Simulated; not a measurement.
# HfTeSe: from a guess to a relaxed structure, part 2 of 3

Where does this trial cell of HfTeSe go when cell and atoms are let free?

DFT PBE, scalar-relativistic, plane waves, PAW. Earlier steps stand in the parts before.

### 4 Coarse relaxation, continued

The end of the coarse run is made exact in the group found at a tolerance of 0.06 Å and reduced to its primitive cell.

The input, input.yaml:

```yaml
crystal:
  lattice:
    - [4.9894495009, 0.0, 0.0]
    - [-2.4947247505, 4.3209900187, 0.0]
    - [0.0, 0.0, 3.2213199574]
  atoms:
    - { symbol: Hf, position: [0.0, 0.0, 0.5] }
    - { symbol: Te, position: [0.6666666667, 0.3333333333, 0.0] }
    - { symbol: Se, position: [0.3333333333, 0.6666666667, 0.0] }
basis:
  ecutwfc: 420
kpoints:
  mp_grid: { grid: [6, 6, 6] }
hamiltonian:
  xc: pbe
scf:
  occupations: { method: gaussian, width: 0.1 }
  lower_state_search: "off"
output:
  forces: true
  stress: true
  eigenvalues: true
relax:
  adjacent_minimum: "off"
  f_tol: 0.04
  max_steps: 70
  cell: { stress_tol: 0.4 }
```

The run is started by

```sh
$ dft run input.yaml --threads 1 --pin off --max-ram 2560MiB --backend cpu --events-out ev --progress --plain --runs-dir out
```

Standard output, shortened:

```text
[...]
relax step   2: F+E_penalty+E_count = -28170.02753201 eV  Δ(F+E_penalty+E_count) = -1.489e-8 eV  max|allowed force component| = 2.621e-17 eV/Å  Δτ_max = 0.0000 Å  P = +0.055 GPa  Ω = 69.450 Å³  stress off target by 1.38e-1 GPa  SCF on the basis re-selected at this cell (its energy is not [...]
SCF converged after 4 iterations
Free energy (F): -28170.027532 eV
[...]
E sigma→0 (E₀):  -28170.023266 eV
[...]
  cell:  # Å, volume = 69.4496 Å³
    - [4.989449500912131, 2.886740694226824e-11, 0.0]
    - [-2.4947247504810655, 4.320990018675061, 0.0]
    - [0.0, 0.0, 3.2213199574]
  atoms:
    - { symbol: Hf, position: [0.0, 0.0, 0.49999999999999994] }
    - { symbol: Te, position: [0.6666666666666666, 0.33333333333333326, 0.0] }
    - { symbol: Se, position: [0.3333333333333333, 0.6666666666666666, 0.0] }
```

Wall time 24 s (1 thread of Intel Xeon at 2.50GHz (Skylake/Cascade Lake), shared host); peak memory 0.4 GiB.

### 5 Final relaxation

The end of the coarse run is made exact in the group found at a tolerance of 0.06 Å and reduced to its primitive cell.

Changes to input.yaml since step 4:

```diff
@@ -12,3 +12,3 @@
 kpoints:
-  mp_grid: { grid: [6, 6, 6] }
+  mp_grid: { grid: [12, 12, 14] }
 hamiltonian:
@@ -17,3 +17,2 @@
   occupations: { method: gaussian, width: 0.1 }
-  lower_state_search: "off"
 output:
@@ -22,6 +21,10 @@
   eigenvalues: true
+  write_density: true
+  write_potential: true
+  elf: true
+  volumetric_format: npy
 relax:
   adjacent_minimum: "off"
-  f_tol: 0.04
-  max_steps: 70
-  cell: { stress_tol: 0.4 }
+  f_tol: 0.01
+  max_steps: 80
+  cell: { stress_tol: 0.05 }
```

The run is started by

```sh
$ dft run input.yaml --threads 1 --pin off --max-ram 2560MiB --backend cpu --events-out ev --progress --plain --runs-dir out
```

Standard output:

```text
Warning: RAYON_NUM_THREADS=1 ignored (pool sized by the plan → 1); use --threads N
[... 10 set-up lines as earlier in the session ...]
Crystal: 3 atoms, lattice volume = 69.450 Å³
Basis set: ecut = 420 eV, 1373 PW (Γ), exchange–correlation on 72×72×48 points (8 copies of the dense FFT grid, shifted against one another)
Bands: 35, of which v1, the nominal top of the filled ones, is band 29 counted from 1 (28 counted from 0)
[... 1 set-up line as earlier in the session ...]
Space group: P-6m2 (ITA 187), of the structure as read, at distance tolerance 4.1e-5 Å
k-points: 152 of 2016 (time reversal used)
[... 10 set-up lines as earlier in the session ...]
SCF iter   1: F=—  HF=-28170.031316 eV  |F-HF|=—  |Δ(HF+E_count)|=         —  Δρ=2.87e-3  dr2=9.76e-3  ethr=1.77e-3  ⟨swp⟩=5.7  Hψ=19496  notcnv=0
preconditioner: auto → Kerker (q_TF=auto, 2.648 Å⁻¹)  [metal: Δε(μ)=0.015 eV  Ē_g=11.334 eV  σ=0.100 eV  W_gap=0.08  n_scr=26 (ndim 8)  ℏωp=24.4 eV  f_vac=0.000  D(μ)=1.79/eV (n_scr^D=8)]
SCF iter   2: F=—  HF=-28170.030341 eV  |F-HF|=—  |Δ(HF+E_count)|=   9.75e-4  Δρ=1.66e-3  dr2=2.72e-3  ethr=1.68e-5  ⟨swp⟩=2.0  Hψ=8033  notcnv=0
SCF iter   3: F=—  HF=-28170.030259 eV  |F-HF|=—  |Δ(HF+E_count)|=   8.14e-5  Δρ=3.96e-4  dr2=2.18e-4  ethr=4.70e-6  ⟨swp⟩=2.8  Hψ=9245  notcnv=0
SCF iter   4: F=—  HF=-28170.030202 eV  |F-HF|=—  |Δ(HF+E_count)|=   5.77e-5  Δρ=2.12e-4  dr2=4.05e-5  ethr=3.76e-7  ⟨swp⟩=2.1  Hψ=9430  notcnv=0
SCF iter   5: F=—  HF=-28170.030187 eV  |F-HF|=—  |Δ(HF+E_count)|=   1.44e-5  Δρ=8.90e-5  dr2=6.06e-6  ethr=6.98e-8  ⟨swp⟩=2.0  Hψ=9537  notcnv=0
SCF iter   6: F=—  HF=-28170.030186 eV  |F-HF|=—  |Δ(HF+E_count)|=   1.17e-6  Δρ=4.47e-5  dr2=1.49e-6  ethr=1.05e-8  ⟨swp⟩=2.0  Hψ=9314  notcnv=0
SCF iter   7: F=—  HF=-28170.030186 eV  |F-HF|=—  |Δ(HF+E_count)|=   9.68e-8  Δρ=1.31e-5  dr2=1.56e-7  ethr=2.57e-9  ⟨swp⟩=2.1  Hψ=9238  notcnv=0
SCF iter   8: F=-28170.030186 eV  HF=-28170.030186 eV  |F-HF|=3.83e-9  |Δ(HF+E_count)|=   4.89e-9  Δρ=3.60e-6  dr2=1.18e-8  ethr=1.72e-10  ⟨swp⟩=11.3  Hψ=35501  notcnv=0
SCF 1 converged in 8 iterations: F = -28170.030186 eV  dr2 = 1.18e-8
relax step   1: F+E_penalty+E_count = -28170.03018628 eV  Δ(F+E_penalty+E_count) = +0.000e0 eV  max|allowed force component| = 2.776e-17 eV/Å  Δτ_max = 0.0000 Å  P = -0.142 GPa  Ω = 69.450 Å³  (8 SCF iters, dr2 threshold 1.00e-7 eV, accepted)
Crystal: 3 atoms, lattice volume = 69.007 Å³
Basis set: ecut = 420 eV, 1349 PW (Γ), exchange–correlation on 72×72×48 points (8 copies of the dense FFT grid, shifted against one another)
[... 2 set-up lines as earlier in the session ...]
iter 1 solved again at ethr=1.44e-5 eV; its pass at ethr=3.10e-3 eV (dr2=8.33e-3 eV) is discarded
SCF iter   1: F=—  HF=-28170.029400 eV  |F-HF|=—  |Δ(HF+E_count)|=         —  Δρ=2.14e-3  dr2=8.38e-3  ethr=1.44e-5  ⟨swp⟩=1.5  Hψ=26688  notcnv=0
preconditioner: auto → Kerker (q_TF=auto, 2.650 Å⁻¹)  [metal: Δε(μ)=0.009 eV  Ē_g=11.336 eV  σ=0.100 eV  W_gap=0.05  n_scr=26 (ndim 8)  ℏωp=24.5 eV  f_vac=0.000  D(μ)=2.03/eV (n_scr^D=8)]
SCF iter   2: F=—  HF=-28170.028122 eV  |F-HF|=—  |Δ(HF+E_count)|=   1.28e-3  Δρ=1.12e-3  dr2=2.05e-3  ethr=1.44e-5  ⟨swp⟩=1.2  Hψ=5355  notcnv=0
SCF iter   3: F=—  HF=-28170.027696 eV  |F-HF|=—  |Δ(HF+E_count)|=   4.26e-4  Δρ=3.40e-4  dr2=1.98e-4  ethr=3.54e-6  ⟨swp⟩=2.1  Hψ=7688  notcnv=0
SCF iter   4: F=—  HF=-28170.027595 eV  |F-HF|=—  |Δ(HF+E_count)|=   1.01e-4  Δρ=1.97e-4  dr2=4.40e-5  ethr=3.41e-7  ⟨swp⟩=2.0  Hψ=9710  notcnv=0
SCF iter   5: F=—  HF=-28170.027584 eV  |F-HF|=—  |Δ(HF+E_count)|=   1.15e-5  Δρ=6.87e-5  dr2=4.69e-6  ethr=7.59e-8  ⟨swp⟩=2.0  Hψ=7490  notcnv=0
SCF iter   6: F=—  HF=-28170.027583 eV  |F-HF|=—  |Δ(HF+E_count)|=   1.06e-6  Δρ=3.41e-5  dr2=9.27e-7  ethr=8.09e-9  ⟨swp⟩=2.0  Hψ=9541  notcnv=0
SCF iter   7: F=-28170.027583 eV  HF=-28170.027583 eV  |F-HF|=1.66e-8  |Δ(HF+E_count)|=   3.21e-8  Δρ=1.33e-5  dr2=1.35e-7  ethr=5.17e-10  ⟨swp⟩=9.8  Hψ=47096  notcnv=0
SCF 2 converged in 7 iterations: F = -28170.027583 eV  dr2 = 1.35e-7
relax step   2: F+E_penalty+E_count = -28170.02758261 eV  Δ(F+E_penalty+E_count) = +2.604e-3 eV  max|allowed force component| = 4.009e-17 eV/Å  Δτ_max = 0.0000 Å  P = +0.435 GPa  Ω = 69.007 Å³  energy of the carried Pulay correction = +9.693e-5 eV  (7 SCF iters, dr2 threshold 3.00e-7 eV, rejected (line search))
Crystal: 3 atoms, lattice volume = 69.353 Å³
iter 1 solved again at ethr=6.30e-6 eV; its pass at ethr=3.10e-3 eV (dr2=3.65e-3 eV) is discarded
SCF iter   1: F=—  HF=-28170.033558 eV  |F-HF|=—  |Δ(HF+E_count)|=         —  Δρ=1.34e-3  dr2=3.51e-3  ethr=6.30e-6  ⟨swp⟩=2.0  Hψ=24657  notcnv=0
preconditioner: auto → Kerker (q_TF=auto, 2.648 Å⁻¹)  [metal: Δε(μ)=0.044 eV  Ē_g=11.331 eV  σ=0.100 eV  W_gap=0.24  n_scr=26 (ndim 8)  ℏωp=24.4 eV  f_vac=0.000  D(μ)=1.72/eV (n_scr^D=8)]
SCF iter   2: F=—  HF=-28170.033016 eV  |F-HF|=—  |Δ(HF+E_count)|=   5.42e-4  Δρ=7.10e-4  dr2=8.96e-4  ethr=6.06e-6  ⟨swp⟩=1.3  Hψ=5376  notcnv=0
SCF iter   3: F=—  HF=-28170.032824 eV  |F-HF|=—  |Δ(HF+E_count)|=   1.92e-4  Δρ=2.26e-4  dr2=8.98e-5  ethr=1.54e-6  ⟨swp⟩=2.1  Hψ=7858  notcnv=0
SCF iter   4: F=—  HF=-28170.032778 eV  |F-HF|=—  |Δ(HF+E_count)|=   4.67e-5  Δρ=1.32e-4  dr2=1.99e-5  ethr=1.55e-7  ⟨swp⟩=2.0  Hψ=9701  notcnv=0
SCF iter   5: F=—  HF=-28170.032770 eV  |F-HF|=—  |Δ(HF+E_count)|=   7.18e-6  Δρ=4.44e-5  dr2=2.17e-6  ethr=3.42e-8  ⟨swp⟩=2.0  Hψ=7464  notcnv=0
SCF iter   6: F=—  HF=-28170.032773 eV  |F-HF|=—  |Δ(HF+E_count)|=   2.79e-6  Δρ=2.40e-5  dr2=4.50e-7  ethr=3.75e-9  ⟨swp⟩=2.0  Hψ=9550  notcnv=0
SCF iter   7: F=—  HF=-28170.032773 eV  |F-HF|=—  |Δ(HF+E_count)|=   3.63e-8  Δρ=8.69e-6  dr2=6.29e-8  ethr=7.77e-10  ⟨swp⟩=2.2  Hψ=9644  notcnv=0
SCF iter   8: F=—  HF=-28170.032773 eV  |F-HF|=—  |Δ(HF+E_count)|=   1.30e-9  Δρ=2.16e-6  dr2=4.34e-9  ethr=1.08e-10  ⟨swp⟩=2.0  Hψ=7588  notcnv=0
SCF iter   9: F=—  HF=-28170.032773 eV  |F-HF|=—  |Δ(HF+E_count)|=  5.38e-10  Δρ=8.56e-7  dr2=4.67e-10  ethr=7.48e-12  ⟨swp⟩=2.0  Hψ=9723  notcnv=0
SCF iter  10: F=—  HF=-28170.032773 eV  |F-HF|=—  |Δ(HF+E_count)|=  5.09e-11  Δρ=2.74e-7  dr2=6.08e-11  ethr=1.00e-12  ⟨swp⟩=2.0  Hψ=9507  notcnv=0
SCF iter  11: F=-28170.032773 eV  HF=-28170.032773 eV  |F-HF|=7.28e-12  |Δ(HF+E_count)|=  1.09e-11  Δρ=7.81e-8  dr2=5.05e-12  ethr=1.00e-12  ⟨swp⟩=6.0  Hψ=24790  notcnv=0
SCF 3 converged in 11 iterations: F = -28170.032773 eV  dr2 = 5.05e-12
relax step   3: F+E_penalty+E_count = -28170.03277316 eV  Δ(F+E_penalty+E_count) = -2.587e-3 eV  max|allowed force component| = 3.932e-17 eV/Å  Δτ_max = 0.0000 Å  P = -0.025 GPa  Ω = 69.353 Å³  energy of the carried Pulay correction = +2.530e-5 eV  (11 SCF iters, accepted)
Crystal: 3 atoms, lattice volume = 69.330 Å³
iter 1 solved again at ethr=1.78e-8 eV; its pass at ethr=3.10e-3 eV (dr2=1.03e-5 eV) is discarded
SCF iter   1: F=—  HF=-28170.032791 eV  |F-HF|=—  |Δ(HF+E_count)|=         —  Δρ=6.86e-5  dr2=1.03e-5  ethr=1.78e-8  ⟨swp⟩=2.6  Hψ=22931  notcnv=0
preconditioner: auto → Kerker (q_TF=auto, 2.648 Å⁻¹)  [metal: Δε(μ)=0.037 eV  Ē_g=11.329 eV  σ=0.100 eV  W_gap=0.21  n_scr=26 (ndim 8)  ℏωp=24.4 eV  f_vac=0.000  D(μ)=1.79/eV (n_scr^D=8)]
SCF iter   2: F=—  HF=-28170.032789 eV  |F-HF|=—  |Δ(HF+E_count)|=   1.77e-6  Δρ=3.31e-5  dr2=2.21e-6  ethr=1.78e-8  ⟨swp⟩=1.4  Hψ=5404  notcnv=0
SCF iter   3: F=—  HF=-28170.032788 eV  |F-HF|=—  |Δ(HF+E_count)|=   4.54e-7  Δρ=1.27e-5  dr2=2.93e-7  ethr=3.80e-9  ⟨swp⟩=2.2  Hψ=8365  notcnv=0
SCF iter   4: F=—  HF=-28170.032788 eV  |F-HF|=—  |Δ(HF+E_count)|=   1.33e-7  Δρ=7.31e-6  dr2=6.29e-8  ethr=5.06e-10  ⟨swp⟩=2.0  Hψ=9659  notcnv=0
SCF iter   5: F=-28170.032788 eV  HF=-28170.032788 eV  |F-HF|=4.48e-9  |Δ(HF+E_count)|=   1.43e-8  Δρ=2.28e-6  dr2=5.59e-9  ethr=4.46e-11  ⟨swp⟩=7.6  Hψ=31826  notcnv=0
SCF 4 converged in 5 iterations: F = -28170.032788 eV  dr2 = 5.59e-9
relax step   4: F+E_penalty+E_count = -28170.03278826 eV  Δ(F+E_penalty+E_count) = -1.510e-5 eV  max|allowed force component| = 3.778e-17 eV/Å  Δτ_max = 0.0000 Å  P = +0.002 GPa  Ω = 69.330 Å³  energy of the carried Pulay correction = +2.960e-5 eV  (5 SCF iters, dr2 threshold 2.58e-8 eV, accepted)
[... 1 set-up line as earlier in the session ...]
iter 1 solved again at ethr=3.59e-8 eV; its pass at ethr=3.10e-3 eV (dr2=2.08e-5 eV) is discarded
SCF iter   1: F=—  HF=-28170.032724 eV  |F-HF|=—  |Δ(HF+E_count)|=         —  Δρ=9.63e-5  dr2=1.40e-7  ethr=3.59e-8  ⟨swp⟩=4.0  Hψ=34294  notcnv=0
preconditioner: auto → Kerker (q_TF=auto, 2.648 Å⁻¹)  [metal: Δε(μ)=0.036 eV  Ē_g=11.329 eV  σ=0.100 eV  W_gap=0.20  n_scr=26 (ndim 8)  ℏωp=24.4 eV  f_vac=0.000  D(μ)=1.79/eV (n_scr^D=8)]
SCF iter   2: F=—  HF=-28170.032750 eV  |F-HF|=—  |Δ(HF+E_count)|=   2.64e-5  Δρ=4.89e-5  dr2=3.77e-8  ethr=2.42e-10  ⟨swp⟩=2.2  Hψ=8859  notcnv=0
SCF iter   3: F=—  HF=-28170.032759 eV  |F-HF|=—  |Δ(HF+E_count)|=   8.43e-6  Δρ=3.36e-6  dr2=1.52e-9  ethr=6.49e-11  ⟨swp⟩=2.0  Hψ=6789  notcnv=0
SCF iter   4: F=—  HF=-28170.032759 eV  |F-HF|=—  |Δ(HF+E_count)|=   3.25e-8  Δρ=5.31e-7  dr2=3.05e-10  ethr=2.62e-12  ⟨swp⟩=2.0  Hψ=9742  notcnv=0
SCF iter   5: F=—  HF=-28170.032759 eV  |F-HF|=—  |Δ(HF+E_count)|=  1.46e-10  Δρ=3.79e-7  dr2=1.44e-10  ethr=1.00e-12  ⟨swp⟩=2.6  Hψ=8377  notcnv=0
SCF iter   6: F=-28170.032759 eV  HF=-28170.032759 eV  |F-HF|=3.64e-12  |Δ(HF+E_count)|=  1.20e-10  Δρ=8.08e-8  dr2=6.06e-12  ethr=1.00e-12  ⟨swp⟩=5.6  Hψ=27692  notcnv=0
SCF 5 converged in 6 iterations: F = -28170.032759 eV  dr2 = 6.06e-12
relax step   5: F+E_penalty+E_count = -28170.03275893 eV  Δ(F+E_penalty+E_count) = +2.934e-5 eV  max|allowed force component| = 4.934e-17 eV/Å  Δτ_max = 0.0000 Å  P = +0.002 GPa  Ω = 69.330 Å³  stress off target by 4.62e-3 GPa  SCF on the basis re-selected at this cell (its energy is not comparable with the rows above)  (6 SCF iters)
basis re-selected at this cell: Δ(F+E_penalty+E_count) = +2.934e-5 eV, ΔP = -0.000 GPa vs the last step (what re-selecting the basis moved, of the pressure what is left beyond the Pulay correction that the steps carried, after the strain that the cell walked since its last selection, with what the two solves' SCF thresholds leave and, on support functions, any second-order correction that the steps lacked; it is no measure of the basis error at this ecutwfc). This SCF's stress stands 4.62e-3 GPa from its target on what of the cell is left free (relax.cell.stress_tol is 5.00e-2 GPa) and its largest allowed force component is 4.93e-17 eV/Å (relax.f_tol is 1.00e-2 eV/Å): within both
SCF converged after 6 iterations
Free energy (F): -28170.032759 eV
Harris-Foulkes:  -28170.032759 eV  (|F-HF|=3.64e-12)
Internal energy: -28170.023820 eV  (E = F + TS)
E sigma→0 (E₀):  -28170.028289 eV
Entropy (-TS):   -0.008939 eV (-2.980 meV/atom)
Fermi energy:    15.141702 eV
--- Per-component energies (eV) ---
  E_band       = -576.100599
  E_kinetic    = 719.538898
  E_local      = -8635.614644  (includes V_loc(G=0)·N_el)
  E_nonlocal   = -2150.743057
  E_hartree    = 4345.704776
  E_xc         = -527.892602
  E_vxc        = -467.797342  (∫ρ·V_xc dr)
  E_paw        = -13498.799909  (= ΣΔE_a)
  E_vpaw       = 1267.106764  (= ΣTr[D̂ρ^β])
  E_aug_tail   = -0.000726  (compensation charges beyond the density's cutoff)
  E_ewald      = -8422.216556
  E_smearing   = -0.008939  (= −TS)
  E_closure    = 0.000000  (closes the sum)
  Σ components = -28170.032759   (vs F -28170.032759, Δ=0.00e0)
--- Forces (eV/Å), atoms counted from 1 ---
  atom   1  Hf     0.00000000     0.00000000     0.00000000
  atom   2  Te     0.00000000    -0.00000000    -0.00000000
  atom   3  Se    -0.00000000    -0.00000000     0.00000000
  max |Σ_I F_I| component: 7.40e-17 eV/Å
--- Stress (GPa, compression-positive) ---
        0.000621       0.000000       0.000000
       -0.000000       0.000621      -0.000000
        0.000000      -0.000000       0.004619
  P = ⅓ Tr σ = 0.0020 GPa (0.020 kbar)
--- Band table (eV; the first three rows and the last of 152) ---
  k-point 0: bands = ["-48.2119", "-33.1192", "-33.1192", "-33.0496", "-33.0496", "-33.0316", "-22.5329", "-22.5190", "-22.5190", "-22.4962", "-22.4962", "-16.8857", "-16.8857", "-16.4517", "-0.0678", "1.7529", "1.7650", "1.7983", "1.7983", "1.8312", "1.8312", "1.8838", "4.0415", "9.1475", "9.1475", "12.6658", "12.7717", "12.7717", "14.5985", "16.2611", "17.5772", "17.5772", "17.8038", "17.8038", "17.8261"]
  k-point 1: bands = ["-48.2111", "-33.1192", "-33.1192", "-33.0496", "-33.0496", "-33.0313", "-22.5300", "-22.5189", "-22.5189", "-22.4971", "-22.4971", "-16.8838", "-16.8838", "-16.4703", "-0.0136", "1.7535", "1.7650", "1.7978", "1.7978", "1.8324", "1.8324", "1.8817", "4.0947", "9.2073", "9.2073", "12.7496", "12.7496", "12.8231", "13.8400", "16.7260", "17.4226", "17.5200", "17.5200", "17.7590", "17.7590"]
  k-point 2: bands = ["-48.2088", "-33.1192", "-33.1192", "-33.0498", "-33.0498", "-33.0305", "-22.5216", "-22.5186", "-22.5186", "-22.4994", "-22.4994", "-16.8785", "-16.8785", "-16.5220", "0.1444", "1.7551", "1.7652", "1.7964", "1.7964", "1.8359", "1.8359", "1.8761", "4.2516", "9.3833", "9.3833", "12.4637", "12.6820", "12.6820", "13.3730", "16.2086", "17.2944", "17.2944", "17.5463", "17.7048", "17.7048"]
  k-point 151: bands = ["-48.1952", "-33.1191", "-33.1191", "-33.0509", "-33.0509", "-33.0260", "-22.5171", "-22.5170", "-22.5134", "-22.5129", "-22.4724", "-16.8500", "-16.8489", "-16.8140", "1.7643", "1.7649", "1.7686", "1.7853", "1.8441", "1.8563", "1.8564", "2.1110", "3.7843", "9.3242", "9.5924", "9.9880", "12.5055", "12.8422", "13.9677", "16.4478", "16.7277", "16.8632", "17.6309", "17.8803", "18.7385"]
--- Relaxed structure (4 steps of the walk, 3 accepted, 1 SCFs on fresh bases) ---
  F+E_penalty+E_count = -28170.03275893 eV   max|allowed force component| = 4.934e-17 eV/Å   (the final SCF, on the basis selected at the relaxed cell)
  cell:  # Å, volume = 69.3305 Å³
    - [5.002322529929864, 2.894188484144234e-11, 0.0]
    - [-2.5011612649899964, 4.332138388828034, 0.0]
    - [0.0, 0.0, 3.199264962761783]
  atoms:
    - { symbol: Hf, position: [4.735562022686834e-35, 3.466672002974971e-35, 0.5] }
    - { symbol: Te, position: [0.6666666666666667, 0.33333333333333326, 0.0] }
    - { symbol: Se, position: [0.3333333333333333, 0.6666666666666666, 0.0] }
```

It took 6.3 min on 1 thread of Intel Xeon at 2.50GHz (Skylake/Cascade Lake), shared host; peak memory 0.61 GiB.

Step by step:

| step | energy from step 1 (eV/cell) | largest force component (eV/Å) | pressure (GPa) | volume (Å³) |
| --- | --- | --- | --- | --- |
| 1 | 0.0000 | 0.0000 | -0.14 | 69.45 |
| 2 | 0.0026 | 0.0000 | 0.44 | 69.01 |
| 3 | -0.0026 | 0.0000 | -0.02 | 69.35 |
| 4 | -0.0026 | 0.0000 | 0.00 | 69.33 |
| 5 | -0.0026 | 0.0000 | 0.00 | 69.33 |

Step 1 is the start. Step 5 repeats the geometry before it on a plane-wave basis chosen anew for that cell, so its energy need not be comparable with the rows above. Step 2 was tried and not accepted.

|  | before | after | change |
| --- | --- | --- | --- |
| a (Å) | 4.989 | 5.002 | +0.3 % |
| b (Å) | 4.989 | 5.002 | +0.3 % |
| c (Å) | 3.221 | 3.199 | -0.7 % |
| volume (Å³/atom) | 23.15 | 23.11 | -0.2 % |
| shortest distance (Å) | 2.881 | 2.888 | +0.3 % |
| space group (0.01 Å) | P-6m2 | P-6m2 | same |

The run keeps the 12 symmetry operations of the start, so it could not have lowered the symmetry.

Density in a lattice plane of the grid's cell (edges 5.00 and 5.00 Å, at 0.000 of the third edge), which holds Te and Se.

Ten even steps from '0' (0.13 e/Å³) to '9' (38.71 e/Å³):
```
000000000000000000000000
000000000000000000000000
000000000000000000000000
000000000000000000000000
000000012321000000000000
000000148731000000000000
000000389620000000000000
000001354200000000000000
000000111000000000000000
000000000000000000000000
000000000000000011100000
000000000000000123210000
000000000000001343210000
000000000000012332100000
000000000000012221000000
000000000000001100000000
000000000000000000000000
000000000000000000000000
000000000000000000000000
000000000000000000000000
```
Columns run along the first of these edges and rows up along the second, over one cell in 24 and 20 even steps from the bottom left corner. Atoms in the plane (fractional): Te at (0.67, 0.33), Se at (0.33, 0.67).

ELF in the same plane.

Ten even steps from '0' (0.02) to '9' (0.76):
```
765433334444444333334567
554334567777776543334566
433346889999998753334455
333478999889999753333444
334689986568998643334443
335799742258997433455554
336898521369975335677764
346898544689753356777764
346898778997434566666654
346899999864345555455554
346899997643455421134554
335788865334553100024554
334566533355631020025654
333333334566520000146664
333333345776420002467754
333333357776532235677643
444444457776555566776544
566544456665555566654445
776544344444444444444456
776543333333333333334567
```
Columns run along the first of these edges and rows up along the second, over one cell in 24 and 20 even steps from the bottom left corner. Atoms in the plane (fractional): Te at (0.67, 0.33), Se at (0.33, 0.67).

Both are smooth fields of the valence electrons: close to the nuclei they are not physical.

Outside the cores ELF peaks at 0.81 in the shell around Se, 0.8 Å from Se; 0.81 beside Se, off the lines to its neighbours, 0.8 Å from Se; 0.64 beside Te, off the lines to its neighbours, 1.4 Å from Te.

[end of part 2 of 3]
